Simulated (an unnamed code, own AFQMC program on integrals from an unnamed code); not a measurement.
# SiGeH+ (singlet): quantum Monte Carlo beside coupled cluster, cc-pVDZ

Aim: compute SiGeH+ (singlet) with auxiliary-field quantum Monte Carlo on the same integrals as coupled cluster, and set the energies side by side.

Program: unnamed code, Gaussian basis, and an in-house AFQMC program on its integrals; all values are calculated. These are calculated values, not measurements.

To be run: CCSD(T) on RHF; CCSDT(Q) on RHF; PBE (unrestricted); CCSDTQ on RHF; CCSD(T) on RHF; r2SCAN (unrestricted); CCSD(T) on RHF; PBE0 (unrestricted); PBE (unrestricted); B3LYP (unrestricted); wB97M-V (unrestricted); r2SCAN (unrestricted); B2PLYP (unrestricted); PBE0 (unrestricted); B3LYP (unrestricted); wB97M-V (unrestricted); B2PLYP (unrestricted); Phaseless AFQMC, CISD trial on RHF; UHF; CCSD(T) on UHF; CCSDT(Q) on UHF; CCSDTQ on UHF; Phaseless AFQMC, CISD trial on UHF.

5 further runs of the same task are left out: 5 that didn't finish.

## (1) The system

The geometry is a PBE0/def2-TZVP stationary point (not a proven minimum) of the parent state, kept for this charge and spin. No spin-orbit coupling is included. The filled d shell of Ge may be among the frozen orbitals whatever the setting's name suggests; the logs give the count.

3 atoms, charge 1, spin multiplicity 1.

Atoms are counted from 1 here; the program's logs count them from 0.

Bond lengths: Si1–Ge2 2.296 Å, Si1–H3 1.673 Å, Ge2–H3 1.819 Å. Angles: Ge2–Si1–H3 51.7°, Si1–Ge2–H3 46.2°, Si1–H3–Ge2 82.1°.

## (2) CCSD(T) on RHF

in.yaml

```yaml
crystal:
  periodic: [false, false, false]
  atoms:
    - {symbol: Si, position_ang: [0.000000, -0.036792, 1.649022]}
    - {symbol: Ge, position_ang: [0.000000, -0.003695, -0.646339]}
    - {symbol: H, position_ang: [0.000000, 1.291472, 0.631435]}
basis:
  gaussian: {orbitals: cc-pVDZ}
total_charge: 1
magnetization: {spin_polarized: false}
correlation: {method: ccsd_t, electrons: outside_noble_gas, hamiltonian_folder: ham}
```

Command:

```
$ dft run in.yaml --threads 1 --pin off --events-out ev --progress --plain --max-ram 16896MiB --backend cuda --devices 0, --max-vram 18GiB
```

What it wrote (excerpt; [...] marks lines left out):

```text
Functional definition: HF
  name "HF"
  cite "Fock, Z. Phys. 61, 126 (1930) doi:10.1007/BF01340294"
  parent pbe
[...]
558 factors; integrals over basis functions are off by at most 1.3e-3 eV
[...]
mean field -64340.86202063 eV, -2364.4830674555 hartree, gradient 1.3e-6 eV, S^2 0.000000; 5 other end points of the search recorded, 0 dependent functions left out; unrestricted orbitals would lower it
determinant -64340.86202063 eV, -2364.4830674555 hartree, with singles and doubles -64345.43974827 eV, -2364.6512958433 hartree
determinant -64339.76239689 eV, -2364.4426570286 hartree, with singles and doubles -64345.04266716 eV, -2364.6367033817 hartree
determinant -64340.86202063 eV, -2364.4830674555 hartree, with singles and doubles -64345.44217755 eV, -2364.6513851178 hartree
determinant -64339.76239689 eV, -2364.4426570286 hartree, with singles and doubles -64345.05171684 eV, -2364.6370359512 hartree
19 core orbitals not correlated: weight in the atoms' cores, before any rotation towards them, 1.000 or more for the frozen orbitals, at most 0.000 for the correlated occupied ones
reference -64340.86202063 eV, -2364.4830674555 hartree; 4, 4 occupied and 27, 27 virtual orbitals, 558 factors
second order -3.53806022 eV of doubles, -0.00000000 eV of singles
cycle   1  -4.58015593 eV  change    9.9e-7 eV  update   1.7e-6
perturbative correction -0.16006115 eV, -0.0058821387 hartree
Total energy: -64345.60223771 eV, -2364.6572672203 hartree
```

Wall time 2.3 s (1 × NVIDIA H100 80GB HBM3 with 1 thread of AMD EPYC 7R13 (Zen 3), shared host); peak host memory 1.7 GiB.

From the report: correlation -4.7402 eV; T1 0.015; largest double amplitude 0.12.

This run also writes the integrals to the folder ham.

## (3) CCSDT(Q) on RHF

Changes to in.yaml since step 2:

```diff
@@ -10,2 +10,2 @@
 magnetization: {spin_polarized: false}
-correlation: {method: ccsd_t, electrons: outside_noble_gas, hamiltonian_folder: ham}
+correlation: {method: ccsdt_q, electrons: outside_noble_gas}
```

Same command.

What it wrote (excerpt; [...] marks lines left out):

```text
Functional definition: HF
  name "HF"
  cite "Fock, Z. Phys. 61, 126 (1930) doi:10.1007/BF01340294"
  parent pbe
[...]
991 factors; integrals over basis functions are off by at most 1.4e-7 eV
[...]
mean field -64340.86208177 eV, -2364.4830697023 hartree, gradient 4.2e-7 eV, S^2 0.000000; 5 other end points of the search recorded, 0 dependent functions left out; unrestricted orbitals would lower it
[...]
reference -64340.86208177 eV, -2364.4830697023 hartree; 4, 4 occupied and 27, 27 virtual orbitals, 991 factors
second order -3.53810477 eV of doubles, -0.00000000 eV of singles
cycle   1  -4.22764110 eV  change   -6.9e-1 eV  update   9.0e-2
[...]
cycle  27  -4.80826096 eV  change    1.9e-7 eV  update   2.0e-7
perturbative correction -0.02461960 eV, -0.0009047535 hartree
Total energy: -64345.69496233 eV, -2364.6606747869 hartree
```

Run time: 4.1 s. Hardware: 1 × NVIDIA H100 80GB HBM3 with 1 thread of AMD EPYC 7R13 (Zen 3), shared host; peak host memory 1.7 GiB.

From the report: correlation -4.8329 eV; T1 0.015; largest double amplitude 0.38.

## (4) PBE (unrestricted)

Changes to in.yaml since step 3:

```diff
@@ -9,3 +9,4 @@
 total_charge: 1
-magnetization: {spin_polarized: false}
-correlation: {method: ccsdt_q, electrons: outside_noble_gas}
+magnetization: {spin_polarized: true, initial_magnetization: 0}
+hamiltonian: {xc: {name: PBE}}
+output: {orbitals: {seedname: orbitals}}
```

Command:

```
$ dft run in.yaml --threads 1 --pin off --events-out ev --progress --plain --max-ram 5632MiB --backend cpu
```

What it wrote (excerpt; [...] marks lines left out):

```text
Functional definition: PBE
  name "PBE"
  cite "Perdew, Burke & Ernzerhof, Phys. Rev. Lett. 77, 3865 (1996) doi:10.1103/PhysRevLett.77.3865"
  parent pbe
[...]
558 factors; integrals over basis functions are off by at most 1.3e-3 eV
[...]
mean field -64388.37559997 eV, -2366.2291592905 hartree, gradient 5.0e-6 eV, S^2 1.010190; 13 other end points of the search recorded, 0 dependent functions left out
reference -64388.37562855 eV, -2366.2291603408 hartree; 23, 23 occupied and 27, 27 virtual orbitals, 558 factors
Total energy: -64388.37562855 eV, -2366.2291603408 hartree
```

Run time: 8 s. Hardware: 1 thread of AMD EPYC 7R13 (Zen 3), shared host; peak memory 1.7 GiB.

From the report: ⟨S²⟩ of the determinant 1.010 (pure singlet: 0.00). The determinant is far from a pure spin state, so its energy mixes those of several spin states (harmless only where they are near-degenerate, as at dissociation).

## (5) CCSDTQ on RHF

Changes to in.yaml since step 4:

```diff
@@ -9,4 +9,3 @@
 total_charge: 1
-magnetization: {spin_polarized: true, initial_magnetization: 0}
-hamiltonian: {xc: {name: PBE}}
-output: {orbitals: {seedname: orbitals}}
+magnetization: {spin_polarized: false}
+correlation: {method: ccsdtq, electrons: outside_noble_gas}
```

Command:

```
$ dft run in.yaml --threads 1 --pin off --events-out ev --progress --plain --max-ram 16896MiB --backend cuda --devices 0, --max-vram 18GiB
```

What it wrote (excerpt; [...] marks lines left out):

```text
Functional definition: HF
  name "HF"
  cite "Fock, Z. Phys. 61, 126 (1930) doi:10.1007/BF01340294"
  parent pbe
[...]
991 factors; integrals over basis functions are off by at most 1.4e-7 eV
[...]
mean field -64340.86208177 eV, -2364.4830697023 hartree, gradient 4.2e-7 eV, S^2 0.000000; 5 other end points of the search recorded, 0 dependent functions left out; unrestricted orbitals would lower it
[...]
reference -64340.86208177 eV, -2364.4830697023 hartree; 4, 4 occupied and 27, 27 virtual orbitals, 991 factors
second order -3.53810477 eV of doubles, -0.00000000 eV of singles
cycle   1  -4.22764110 eV  change   -6.9e-1 eV  update   9.0e-2
[...]
cycle  27  -4.84142276 eV  change    6.3e-7 eV  update   3.8e-7
WARN: these amplitudes may be one of several solutions (largest doubles amplitude 0.50, level shift 0.00 eV)
Total energy: -64345.70350453 eV, -2364.6609887072 hartree
```

It took 9 s on 1 × NVIDIA H100 80GB HBM3 with 1 thread of AMD EPYC 7R13 (Zen 3), shared host; peak host memory 1.7 GiB.

From the report: correlation -4.8414 eV; T1 0.015; largest double amplitude 0.50. The report flags that the cluster equations may have other roots.

## (6) CCSD(T) on RHF

Changes to in.yaml since step 5:

```diff
@@ -7,5 +7,5 @@
 basis:
-  gaussian: {orbitals: cc-pVDZ}
+  gaussian: {orbitals: def2-TZVPP}
 total_charge: 1
 magnetization: {spin_polarized: false}
-correlation: {method: ccsdtq, electrons: outside_noble_gas}
+correlation: {method: ccsd_t, electrons: outside_noble_gas}
```

Launched as before.

What it wrote (excerpt; [...] marks lines left out):

```text
Functional definition: HF
  name "HF"
  cite "Fock, Z. Phys. 61, 126 (1930) doi:10.1007/BF01340294"
  parent pbe
[...]
652 factors; integrals over basis functions are off by at most 8.2e-4 eV
[...]
mean field -64341.90424707 eV, -2364.5213685708 hartree, gradient 1.5e-6 eV, S^2 0.000000; 7 other end points of the search recorded, 0 dependent functions left out; unrestricted orbitals would lower it
[...]
19 core orbitals not correlated: weight in the atoms' cores, before any rotation towards them, 1.000 or more for the frozen orbitals, at most 0.000 for the correlated occupied ones
reference -64341.90424707 eV, -2364.5213685708 hartree; 4, 4 occupied and 81, 81 virtual orbitals, 652 factors
second order -4.34228626 eV of doubles, -0.00000000 eV of singles
cycle   1  -5.31383714 eV  change   -9.7e-7 eV  update   2.8e-6
perturbative correction -0.23355771 eV, -0.0085830874 hartree
Total energy: -64347.45164192 eV, -2364.7252315713 hartree
```

Wall time 5.5 s (1 × NVIDIA H100 80GB HBM3 with 1 thread of AMD EPYC 7R13 (Zen 3), shared host); peak host memory 1.7 GiB.

From the report: correlation -5.5474 eV; T1 0.015; largest double amplitude 0.11.

## (7) r2SCAN (unrestricted)

Changes to in.yaml since step 6:

```diff
@@ -7,5 +7,5 @@
 basis:
-  gaussian: {orbitals: def2-TZVPP}
+  gaussian: {orbitals: cc-pVDZ}
 total_charge: 1
-magnetization: {spin_polarized: false}
-correlation: {method: ccsd_t, electrons: outside_noble_gas}
+magnetization: {spin_polarized: true, initial_magnetization: 0}
+hamiltonian: {xc: {name: r2SCAN}}
```

Command:

```
$ dft run in.yaml --threads 1 --pin off --events-out ev --progress --plain --max-ram 5632MiB --backend cpu
```

What it wrote (excerpt; [...] marks lines left out):

```text
Functional definition: r2SCAN
  name "r2SCAN"
  cite "Furness, Kaplan, Ning, Perdew & Sun, J. Phys. Chem. Lett. 11, 8208 (2020) doi:10.1021/acs.jpclett.0c02405"
  cite "Furness, Kaplan, Ning, Perdew & Sun, J. Phys. Chem. Lett. 11, 9248 (2020) doi:10.1021/acs.jpclett.0c03077"
  parent r2scan
[...]
558 factors; integrals over basis functions are off by at most 1.3e-3 eV
[...]
mean field -64399.70578303 eV, -2366.6455358381 hartree, gradient 5.8e-6 eV, S^2 1.023918; 10 other end points of the search recorded, 0 dependent functions left out
reference -64399.70579300 eV, -2366.6455362043 hartree; 23, 23 occupied and 27, 27 virtual orbitals, 558 factors
Total energy: -64399.70579300 eV, -2366.6455362043 hartree
```

Wall time 18 s (1 thread of AMD EPYC 7R13 (Zen 3), shared host); peak memory 1.7 GiB.

From the report: ⟨S²⟩ of the determinant 1.024 (pure singlet: 0.00). The determinant is far from a pure spin state, so its energy mixes those of several spin states (harmless only where they are near-degenerate, as at dissociation).

## (8) CCSD(T) on RHF

Changes to in.yaml since step 7:

```diff
@@ -7,5 +7,5 @@
 basis:
-  gaussian: {orbitals: cc-pVDZ}
+  gaussian: {orbitals: "def2-QZVPP.json"}
 total_charge: 1
-magnetization: {spin_polarized: true, initial_magnetization: 0}
-hamiltonian: {xc: {name: r2SCAN}}
+magnetization: {spin_polarized: false}
+correlation: {method: ccsd_t, electrons: outside_noble_gas}
```

Command:

```
$ dft run in.yaml --threads 1 --pin off --events-out ev --progress --plain --max-ram 16896MiB --backend cuda --devices 0, --max-vram 18GiB
```

What it wrote (excerpt; [...] marks lines left out):

```text
Functional definition: HF
  name "HF"
  cite "Fock, Z. Phys. 61, 126 (1930) doi:10.1007/BF01340294"
  parent pbe
[...]
1197 factors; integrals over basis functions are off by at most 1.0e-3 eV
[...]
mean field -64343.27011367 eV, -2364.5715632423 hartree, gradient 1.5e-6 eV, S^2 0.000000; 7 other end points of the search recorded, 0 dependent functions left out; unrestricted orbitals would lower it
[...]
19 core orbitals not correlated: weight in the atoms' cores, before any rotation towards them, 1.000 or more for the frozen orbitals, at most 0.000 for the correlated occupied ones
reference -64343.27011367 eV, -2364.5715632423 hartree; 4, 4 occupied and 166, 166 virtual orbitals, 1197 factors
second order -4.64588342 eV of doubles, -0.00000000 eV of singles
cycle   1  -5.52945010 eV  change   -1.5e-6 eV  update   3.6e-6
perturbative correction -0.25568989 eV, -0.0093964302 hartree
Total energy: -64349.05525366 eV, -2364.7841632156 hartree
```

Run time: 8 s. Hardware: 1 × NVIDIA H100 80GB HBM3 with 1 thread of AMD EPYC 7R13 (Zen 3), shared host; peak host memory 1.7 GiB.

From the report: correlation -5.7851 eV; T1 0.015; largest double amplitude 0.11.

## (9) PBE0 (unrestricted)

in.yaml

```yaml
crystal:
  periodic: [false, false, false]
  atoms:
    - {symbol: Si, position_ang: [0.000000, -0.036792, 1.649022]}
    - {symbol: Ge, position_ang: [0.000000, -0.003695, -0.646339]}
    - {symbol: H, position_ang: [0.000000, 1.291472, 0.631435]}
basis:
  gaussian: {orbitals: cc-pVDZ}
total_charge: 1
magnetization: {spin_polarized: true, initial_magnetization: 0}
hamiltonian: {xc: {name: PBE0}}
output: {orbitals: {seedname: orbitals}}
```

Command:

```
$ dft run in.yaml --threads 1 --pin off --events-out ev --progress --plain --max-ram 5632MiB --backend cpu
```

What it wrote (excerpt; [...] marks lines left out):

```text
Functional definition: PBE0
  name "PBE0"
  cite "Adamo & Barone, J. Chem. Phys. 110, 6158 (1999) doi:10.1063/1.478522"
  cite "Perdew, Burke & Ernzerhof, Phys. Rev. Lett. 77, 3865 (1996) doi:10.1103/PhysRevLett.77.3865"
  parent pbe
[...]
558 factors; integrals over basis functions are off by at most 1.3e-3 eV
[...]
mean field -64390.38208984 eV, -2366.3028964331 hartree, gradient 2.7e-6 eV, S^2 1.011772; 9 other end points of the search recorded, 0 dependent functions left out
reference -64390.38211109 eV, -2366.3028972139 hartree; 23, 23 occupied and 27, 27 virtual orbitals, 558 factors
Total energy: -64390.38211109 eV, -2366.3028972139 hartree
```

Run time: 14 s. Hardware: 1 thread of AMD EPYC 7R13 (Zen 3), shared host; peak memory 1.7 GiB.

From the report: ⟨S²⟩ of the determinant 1.012 (pure singlet: 0.00). The determinant is far from a pure spin state, so its energy mixes those of several spin states (harmless only where they are near-degenerate, as at dissociation).

## (10) PBE (unrestricted)

Changes to in.yaml since step 9:

```diff
@@ -7,6 +7,6 @@
 basis:
-  gaussian: {orbitals: cc-pVDZ}
+  gaussian: {orbitals: def2-TZVP}
 total_charge: 1
 magnetization: {spin_polarized: true, initial_magnetization: 0}
-hamiltonian: {xc: {name: PBE0}}
+hamiltonian: {xc: {name: PBE}}
 output: {orbitals: {seedname: orbitals}}
```

Launched as before.

What it wrote (excerpt; [...] marks lines left out):

```text
Functional definition: PBE
  name "PBE"
  cite "Perdew, Burke & Ernzerhof, Phys. Rev. Lett. 77, 3865 (1996) doi:10.1103/PhysRevLett.77.3865"
  parent pbe
[...]
654 factors; their error is unknown
[...]
mean field -64389.43737162 eV, -2366.2681786788 hartree, gradient 6.5e-6 eV, S^2 1.012589; 12 other end points of the search recorded, 0 dependent functions left out
reference -64389.43740337 eV, -2366.2681798457 hartree; 23, 23 occupied and 68, 68 virtual orbitals, 654 factors
Total energy: -64389.43740337 eV, -2366.2681798457 hartree
```

Wall time 14 s (1 thread of AMD EPYC 7R13 (Zen 3), shared host); peak memory 1.7 GiB.

From the report: ⟨S²⟩ of the determinant 1.013 (pure singlet: 0.00). The determinant is far from a pure spin state, so its energy mixes those of several spin states (harmless only where they are near-degenerate, as at dissociation).

(Part 1 of 3 ends here.)
